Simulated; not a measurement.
This script for a test of the smearing width of Yb, space group Fm-3m with the program, Python API holds a mistake.

`smear_yb.py`
```python
# -*- coding: utf-8 -*-
'''How the energy of Yb depends on the smearing.'''

import dft
from pymatgen.core import Lattice, Structure
from pymatgen.io.ase import AseAtomsAdaptor
from tabulate import tabulate

params = {
    'kmesh': (11, 11, 11),
    'ecut': 450,
    'functional': 'pbe',
}

pmg_structure = Structure(
    Lattice([(0.0, 2.7431, 2.7431), (2.7431, 0.0, 2.7431), (2.7431, 2.7431, 0.0)]),
    ['Yb'],
    [
        (0.0, 0.0, 0.0),
    ],
)
cell = dft.Crystal.from_ase(AseAtomsAdaptor.get_atoms(pmg_structure))

calculation = (
    cell.calculation()
    .kpoints(mesh=params['kmesh'])
    .pseudopotentials('paw')
    .basis(params['ecut'])
    .functional(params['functional'])
)

rows = []
for value in [0.3, 0.2, 0.1, 0.05]:
    summary = calculation.occupations('fermi_dirac', width=value).run(threads=1, backend='cpu').report
    rows.append((value, summary['free_energy_ev'] / len(summary['lattice']['sites']), summary['n_iterations'], sum(summary['stress_gpa'][i][i] for i in range(3)) / 3, summary['n_kpoints']))

print(tabulate(rows, headers=['width (eV)', 'F/atom (eV)', 'iterations', 'P (GPa)', 'k-points'], floatfmt='.4f', tablefmt='simple'))

# the last row is the reference
for row in rows[:-1]:
    shift = 1000 * (row[1] - rows[-1][1])
    print(f'{row[0]}: {shift:+.2f} meV/atom' + ('  (within 1 meV)' if abs(shift) < 1 else ''))
```

```console
$ python smear_yb.py
Traceback (most recent call last):
  File "smear_yb.py", line 35, in <module>
    rows.append((value, summary['free_energy_ev'] / len(summary['lattice']['sites']), summary['n_iterations'], sum(summary['stress_gpa'][i][i] for i in range(3)) / 3, summary['n_kpoints']))
                                                                                                               ~~~^^^^^^^^^^^^^^^^^^^^^^^^^^^^^^^^^^^^^^^^^^^^^^^
  File "smear_yb.py", line 35, in <genexpr>
    rows.append((value, summary['free_energy_ev'] / len(summary['lattice']['sites']), summary['n_iterations'], sum(summary['stress_gpa'][i][i] for i in range(3)) / 3, summary['n_kpoints']))
                                                                                                                   ~~~~~~~^^^^^^^^^^^^^^
KeyError: 'stress_gpa'
```

Find the fault and give the corrected script.

The fault: the script reads a product that it never asked for. Mended:

```diff
--- before
+++ after
@@ -29,2 +29,3 @@
     .functional(params['functional'])
+    .stress()
 )
```

After the fix:

`python smear_yb.py` gives:
```text
  width (eV)    F/atom (eV)    iterations    P (GPa)    k-points
------------  -------------  ------------  ---------  ----------
      0.3000    -13795.3875            10    -2.1965          56
      0.2000    -13795.1621            10    -2.0608          56
      0.1000    -13795.0200             8    -2.0320          56
      0.0500    -13794.9892             8    -2.1439          56
0.3: -398.33 meV/atom
0.2: -172.93 meV/atom
0.1: -30.85 meV/atom
```

The smearing is wide enough that free energy and stress hold a thermal part of the electrons. The narrowest width needs the finest mesh, so the last row is no converged reference. Pressure is positive in compression. Timing: 6.8 s on 1 thread of Intel(R) Xeon(R) Processor @ 2.30GHz (shared host), peak memory 0.57 GiB.
